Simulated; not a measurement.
# LiHfMg6: energies, forces and stress near the listed structure

How do energy, forces, pressure and gap of LiHfMg6 change under moves of single atoms, random distortions, further strains and shifts, distortions that keep the symmetry? Each case is one self-consistent run.

Method: DFT PBE, scalar-relativistic, plane waves, PAW.

1 further run of the same task is left out (it didn't finish).

## (1) The structure to begin with

It takes space group Amm2 (No. 38, orthorhombic). The conventional cell has a = 5.070 Å, b = 6.330 Å, c = 11.033 Å, α = 90.00°, β = 90.00°, γ = 90.00°. Li (site symmetry mm2) is surrounded by 10 Mg at 3.12 to 3.22 Å and 2 Hf at 3.13 Å. Around Mg (site symmetry m) lie 2 Hf at 3.10 Å and 8 Mg at 3.11 to 3.22 Å and 2 Li at 3.14 to 3.22 Å. Mg (site symmetry mm2) is surrounded by 10 Mg at 3.14 to 3.18 Å and 2 Li at 3.17 Å. Around Mg (site symmetry m) lie 8 Mg at 3.11 to 3.22 Å and 2 Li at 3.12 Å and 2 Hf at 3.18 Å. Mg (site symmetry mm2) has 10 Mg at 3.13 to 3.22 Å and 2 Hf at 3.17 Å as nearest neighbours. Around Hf (site symmetry mm2) lie 10 Mg at 3.10 to 3.18 Å and 2 Li at 3.13 Å.

Structure file:

```
CELL_PARAMETERS angstrom
5.07039 0.00000 0.00000
0.00000 3.16518 5.51628
0.00000 -3.16518 5.51628
ATOMIC_POSITIONS crystal
Li 0.00000 0.83223 0.83223
Mg 0.00000 0.33936 0.83022
Mg 0.00000 0.83022 0.33936
Mg 0.00000 0.33322 0.33322
Mg 0.50000 0.16301 0.67176
Mg 0.50000 0.67176 0.16301
Mg 0.50000 0.16466 0.16466
Hf 0.50000 0.66555 0.66555
```

The structure comes from the Materials Project (structure only).

## (2) A change within a subgroup

Against the listed cell: strain xx, yy, zz, yz, xz, xy = -0.7, -2.0, -0.4, -0.4, +0.0, -0.3 %; atoms moved by 0.06 Å root mean square, at most 0.07 Å.

File input.yaml:

```yaml
crystal:
  lattice:
    - [5.033228012, -0.0171886357, -0.00167323]
    - [-0.0125503367, 3.0770165903, 5.4827303602]
    - [0.0089095939, -3.1235739682, 5.5094444921]
  atoms:
    - { symbol: Li, position: [0.0142276912, 0.8286124813, 0.8345868622] }
    - { symbol: Mg, position: [-0.0105041147, 0.3308951811, 0.8364695567] }
    - { symbol: Mg, position: [0.0007455042, 0.8311897751, 0.3441767363] }
    - { symbol: Mg, position: [0.0053309467, 0.3384904319, 0.33834826] }
    - { symbol: Mg, position: [0.4894012181, 0.1583980533, 0.6697237857] }
    - { symbol: Mg, position: [0.5061297012, 0.6803792206, 0.1601314089] }
    - { symbol: Mg, position: [0.4928545987, 0.1683136448, 0.1555276482] }
    - { symbol: Hf, position: [0.5018124824, 0.6637186322, 0.6610363216] }
basis:
  ecutwfc: 420
kpoints:
  mp_grid: { grid: [6, 6, 6] }
hamiltonian:
  xc: pbe
scf:
  occupations: { method: gaussian, width: 0.1 }
output:
  forces: true
  stress: true
  eigenvalues: true
```

Launch:

```
$ dft run input.yaml --threads 1 --pin off --max-ram 2560MiB --backend cpu --events-out ev --progress --plain --runs-dir out
```

What it wrote (excerpt; [...] marks lines left out):

```text
Warning: RAYON_NUM_THREADS=1 ignored (pool sized by the plan → 1); use --threads N
[...]
Pseudopotentials: kind: paw
Pseudopotential: Li, paw, valence charge 3, recommended cutoff 420 eV (normal), Li.paw
Pseudopotential: Mg, paw, valence charge 10, recommended cutoff 420 eV (normal), Mg.paw
Pseudopotential: Hf, paw, valence charge 26, recommended cutoff 420 eV (normal), Hf.paw
Functional definition: PBE
[...]
Crystal: 8 atoms, lattice volume = 171.522 Å³
Basis set: ecut = 420 eV, 3377 PW (Γ), exchange–correlation on 72×90×90 points (8 copies of the dense FFT grid, shifted against one another)
Bands: 54, of which v1, the nominal top of the filled ones, is band 45 counted from 1 (44 counted from 0)
Symmetry: 1 space group operations
Space group: P1 (ITA 1), of the structure as read, at distance tolerance 5.6e-5 Å
k-points: 112 of 216 (time reversal used)
[...]
SCF iter   1: F=—  HF=-27467.889701 eV  |F-HF|=—  |Δ(HF+E_count)|=         —  Δρ=2.37e-3  dr2=2.71e-2  ethr=1.77e-3  ⟨swp⟩=7.4  Hψ=25225  notcnv=0
[...]
SCF iter   8: F=-27467.884437 eV  HF=-27467.884437 eV  |F-HF|=1.33e-8  |Δ(HF+E_count)|=   2.15e-8  Δρ=2.42e-6  dr2=1.84e-8  ethr=1.12e-10  ⟨swp⟩=8.5  Hψ=23691  notcnv=0
[...]
SCF converged after 8 iterations
Free energy (F): -27467.884437 eV
[...]
E sigma→0 (E₀):  -27467.867525 eV
Entropy (-TS):   -0.033823 eV (-4.228 meV/atom)
Fermi energy:    7.191180 eV
[...]
--- Forces (eV/Å), atoms counted from 1 ---
  atom   1  Li    -0.15461588    -0.01706765    -0.05124347
  atom   2  Mg     0.11774933     0.10280727     0.02067876
  atom   3  Mg     0.02228212     0.02202110    -0.02315342
  atom   4  Mg    -0.14738495     0.00257707    -0.13012056
  atom   5  Mg     0.19354774     0.05018843     0.04320311
  atom   6  Mg     0.00425072    -0.02438469    -0.16332827
  atom   7  Mg     0.09497317    -0.12266177     0.12911132
  atom   8  Hf    -0.13080542    -0.01348485     0.17485994
[...]
--- Stress (GPa, compression-positive) ---
        1.102771      -0.081832      -0.137328
       -0.081832       2.608374       0.001016
       -0.137328       0.001016       0.860470
  P = ⅓ Tr σ = 1.5239 GPa (15.239 kbar)
--- Band table (eV; the first three rows and the last of 112) ---
[...]
```

It took 2.2 min on 1 thread of an x86-64 CPU, shared host; peak memory 0.9 GiB.

## (3) A distortion of lower symmetry

Against the listed cell: strain xx, yy, zz, yz, xz, xy = -2.1, +8.1, +5.7, -2.8, +0.0, +0.0 %; atoms moved by 0.10 Å root mean square, at most 0.16 Å.

File input.yaml:

```yaml
crystal:
  lattice:
    - [4.9625974236, 0.0, 0.0]
    - [0.0, 3.2641600672, 5.7408941314]
    - [0.0, -3.5760503688, 5.9198534934]
  atoms:
    - { symbol: Li, position: [0.0, 0.8199173271, 0.8457635561] }
    - { symbol: Mg, position: [0.0, 0.3500414742, 0.8039567976] }
    - { symbol: Mg, position: [0.0, 0.813830705, 0.3473560734] }
    - { symbol: Mg, position: [0.0, 0.3406597172, 0.3292848875] }
    - { symbol: Mg, position: [0.5, 0.164055277, 0.6645461302] }
    - { symbol: Mg, position: [0.5, 0.6736779021, 0.1870845797] }
    - { symbol: Mg, position: [0.5, 0.1560193452, 0.1743045605] }
    - { symbol: Hf, position: [0.5, 0.6817972522, 0.6477024149] }
basis:
  ecutwfc: 420
kpoints:
  mp_grid: { grid: [8, 8, 8] }
hamiltonian:
  xc: pbe
scf:
  occupations: { method: gaussian, width: 0.1 }
output:
  forces: true
  stress: true
  eigenvalues: true
  populations: true
  write_density: true
  write_potential: true
  elf: true
  volumetric_format: npy
```

Launch:

```
$ dft run input.yaml --threads 1 --pin off --max-ram 2560MiB --backend cpu --events-out ev --progress --plain --runs-dir out
```

What it wrote (excerpt; [...] marks lines left out):

```text
Warning: RAYON_NUM_THREADS=1 ignored (pool sized by the plan → 1); use --threads N
[...]
Pseudopotentials: kind: paw
Pseudopotential: Li, paw, valence charge 3, recommended cutoff 420 eV (normal), Li.paw
Pseudopotential: Mg, paw, valence charge 10, recommended cutoff 420 eV (normal), Mg.paw
Pseudopotential: Hf, paw, valence charge 26, recommended cutoff 420 eV (normal), Hf.paw
Functional definition: PBE
[...]
Crystal: 8 atoms, lattice volume = 197.775 Å³
Basis set: ecut = 420 eV, 3861 PW (Γ), exchange–correlation on 72×90×96 points (8 copies of the dense FFT grid, shifted against one another)
Bands: 54, of which v1, the nominal top of the filled ones, is band 45 counted from 1 (44 counted from 0)
Symmetry: 2 space group operations
Space group: Pm (ITA 6), of the structure as read, at distance tolerance 5.8e-5 Å
k-points: 170 of 512 (time reversal used)
[...]
  atom   1  Li    -0.00000000     0.01667416    -0.04899744
  atom   2  Mg    -0.00000000    -0.17477076     0.23275983
  atom   3  Mg     0.00000000     0.11478999     0.25914418
  atom   4  Mg    -0.00000000    -0.18932807    -0.15755904
  atom   5  Mg    -0.00000000    -0.07948956     0.09627229
  atom   6  Mg     0.00000000     0.21848782    -0.35941509
  atom   7  Mg     0.00000000     0.31488315    -0.05459028
  atom   8  Hf    -0.00000000    -0.22125219     0.03236346
[...]
--- Stress (GPa, compression-positive) ---
        0.055349      -0.000000      -0.000000
       -0.000000      -5.043898       0.668440
       -0.000000       0.668440      -3.729801
  P = ⅓ Tr σ = -2.9061 GPa (-29.061 kbar)
--- Band table (eV; the first three rows and the last of 170) ---
[...]
--- Löwdin populations: 8 sites ---
  site symbol       q [e]
     0     Li      3.0664
     1     Mg      9.2984
     2     Mg      9.2831
     3     Mg      9.3657
     4     Mg      9.2924
     5     Mg      9.2971
     6     Mg      9.3339
     7     Hf     27.0719
  spilling = 0.033607 (of n_electrons = 89.000000)
```

Run time: 5 min. Hardware: 1 thread of an x86-64 CPU, shared host; peak memory 1.3 GiB.

By site:

| atom | Löwdin electrons |
| --- | --- |
| Li1 | 3.07 |
| Mg2 | 9.30 |
| Mg3 | 9.28 |
| Mg4 | 9.37 |
| Mg5 | 9.29 |
| Mg6 | 9.30 |
| Mg7 | 9.33 |
| Hf8 | 27.07 |

The Löwdin counts miss 2.99 of the 89 electrons, which the atomic orbitals do not span, so they are no charges.

Density in a lattice plane of the grid's cell (edges 6.60 and 6.92 Å, at 0.000 of the third edge), which holds Li and Mg.

Ten even steps from ' ' (0.04 e/Å³) to '@' (28.46 e/Å³):
```
                                            
                                  ....      
            ::++==                ..::..    
            ..##@@--                ....    
              ..==--                        
                                            
                                            
                                            
                                            
                                            
                                            
            ..::                ..==--      
            --%%**..            ..**@@==    
            ..++##--              ..++==    
                ....                        
                                            
                                            
                                            
                                            
                                            
```
Columns run along the first of these edges and rows up along the second, over one cell in 22 and 20 even steps from the bottom left corner. Atoms in the plane (fractional): Li at (0.82, 0.85), Mg at (0.35, 0.80), Mg at (0.81, 0.35), Mg at (0.34, 0.33).

ELF in the same plane.

Values, 12 rows by 12 columns:
```
0.32 0.40 0.07 0.19 0.20 0.08 0.45 0.36 0.03 0.65 0.51 0.04
0.13 0.45 0.12 0.35 0.27 0.37 0.14 0.58 0.17 0.51 0.98 0.30
0.06 0.42 0.43 0.08 0.41 0.41 0.06 0.65 0.67 0.13 0.19 0.10
0.19 0.40 0.48 0.40 0.08 0.10 0.07 0.65 0.77 0.66 0.30 0.10
0.32 0.40 0.44 0.47 0.44 0.32 0.38 0.61 0.68 0.66 0.55 0.37
0.37 0.38 0.15 0.07 0.17 0.38 0.40 0.39 0.11 0.08 0.18 0.39
0.40 0.40 0.06 0.34 0.34 0.07 0.40 0.33 0.08 0.42 0.36 0.07
0.17 0.45 0.14 0.34 0.22 0.40 0.10 0.49 0.09 0.39 0.24 0.31
0.07 0.42 0.42 0.07 0.37 0.40 0.05 0.51 0.46 0.07 0.34 0.26
0.20 0.39 0.39 0.41 0.14 0.05 0.11 0.50 0.53 0.44 0.15 0.07
0.36 0.38 0.38 0.40 0.43 0.44 0.45 0.48 0.43 0.39 0.38 0.35
0.34 0.38 0.25 0.14 0.27 0.42 0.41 0.33 0.08 0.03 0.08 0.28
```
Columns run along the first of these edges and rows up along the second, over one cell in 12 and 12 even steps from the bottom left corner. Atoms in the plane (fractional): Li at (0.82, 0.85), Mg at (0.35, 0.80), Mg at (0.81, 0.35), Mg at (0.34, 0.33).

Both are smooth fields of the valence electrons: close to the nuclei they are not physical.

Outside the cores ELF peaks at 0.78 between the atoms, 1.7 Å from Mg; 0.77 beside Mg, off the lines to its neighbours, 1.6 Å from Mg; 0.59 on the Mg–Mg line, 1.6 Å from Mg.

Sizes of the forces (eV/Å): Li1 0.05, Mg2 0.29, Mg3 0.28, Mg4 0.25, Mg5 0.12, Mg6 0.42, Mg7 0.32, Hf8 0.22.

## (4) One atom moved

Against the listed cell: atom 3 (Mg) moved by 0.09 Å.

File input.yaml:

```yaml
crystal:
  lattice:
    - [5.070394, 0.0, 0.0]
    - [0.0, 3.1651815, 5.516277]
    - [0.0, -3.1651815, 5.516277]
  atoms:
    - { symbol: Li, position: [0.0, 0.832226, 0.832226] }
    - { symbol: Mg, position: [0.0, 0.339361, 0.830219] }
    - { symbol: Mg, position: [-0.0138569113, 0.8214533397, 0.3483605137] }
    - { symbol: Mg, position: [0.0, 0.333222, 0.333222] }
    - { symbol: Mg, position: [0.5, 0.163005, 0.671759] }
    - { symbol: Mg, position: [0.5, 0.671759, 0.163005] }
    - { symbol: Mg, position: [0.5, 0.164658, 0.164658] }
    - { symbol: Hf, position: [0.5, 0.665549, 0.665549] }
basis:
  ecutwfc: 420
kpoints:
  mp_grid: { grid: [8, 8, 8] }
hamiltonian:
  xc: pbe
scf:
  occupations: { method: gaussian, width: 0.1 }
output:
  forces: true
  stress: true
  eigenvalues: true
```

Launch:

```
$ dft run input.yaml --threads 1 --pin off --max-ram 2560MiB --backend cpu --events-out ev --progress --plain --runs-dir out
```

What it wrote (excerpt; [...] marks lines left out):

```text
Warning: RAYON_NUM_THREADS=1 ignored (pool sized by the plan → 1); use --threads N
[...]
Pseudopotentials: kind: paw
Pseudopotential: Li, paw, valence charge 3, recommended cutoff 420 eV (normal), Li.paw
Pseudopotential: Mg, paw, valence charge 10, recommended cutoff 420 eV (normal), Mg.paw
Pseudopotential: Hf, paw, valence charge 26, recommended cutoff 420 eV (normal), Hf.paw
Functional definition: PBE
[...]
Crystal: 8 atoms, lattice volume = 177.058 Å³
Basis set: ecut = 420 eV, 3473 PW (Γ), exchange–correlation on 72×90×90 points (8 copies of the dense FFT grid, shifted against one another)
Bands: 54, of which v1, the nominal top of the filled ones, is band 45 counted from 1 (44 counted from 0)
Symmetry: 1 space group operations
Space group: P1 (ITA 1), of the structure as read, at distance tolerance 5.6e-5 Å
k-points: 260 of 512 (time reversal used)
[...]
SCF converged after 8 iterations
Free energy (F): -27467.938287 eV
[...]
E sigma→0 (E₀):  -27467.921325 eV
Entropy (-TS):   -0.033923 eV (-4.240 meV/atom)
Fermi energy:    6.881397 eV
[...]
--- Forces (eV/Å), atoms counted from 1 ---
  atom   1  Li    -0.00140465    -0.01359052    -0.01019860
  atom   2  Mg     0.00125885    -0.02756103     0.03646032
  atom   3  Mg     0.28151508     0.14891893     0.02599648
  atom   4  Mg     0.00542683    -0.02161024    -0.03849567
  atom   5  Mg     0.00505713    -0.04486273     0.00425450
  atom   6  Mg    -0.07209693     0.04951873     0.00620365
  atom   7  Mg    -0.06458268    -0.02115460    -0.05320271
  atom   8  Hf    -0.15517431    -0.06965956     0.02897449
[...]
--- Stress (GPa, compression-positive) ---
       -0.142451       0.155716      -0.075312
        0.155716       0.274835      -0.104141
       -0.075312      -0.104141       0.152539
  P = ⅓ Tr σ = 0.0950 GPa (0.950 kbar)
--- Band table (eV; the first three rows and the last of 260) ---
[...]
```

It took 5.1 min on 1 thread of an x86-64 CPU, shared host; peak memory 1.6 GiB.

(Part 1 of 2 ends here.)
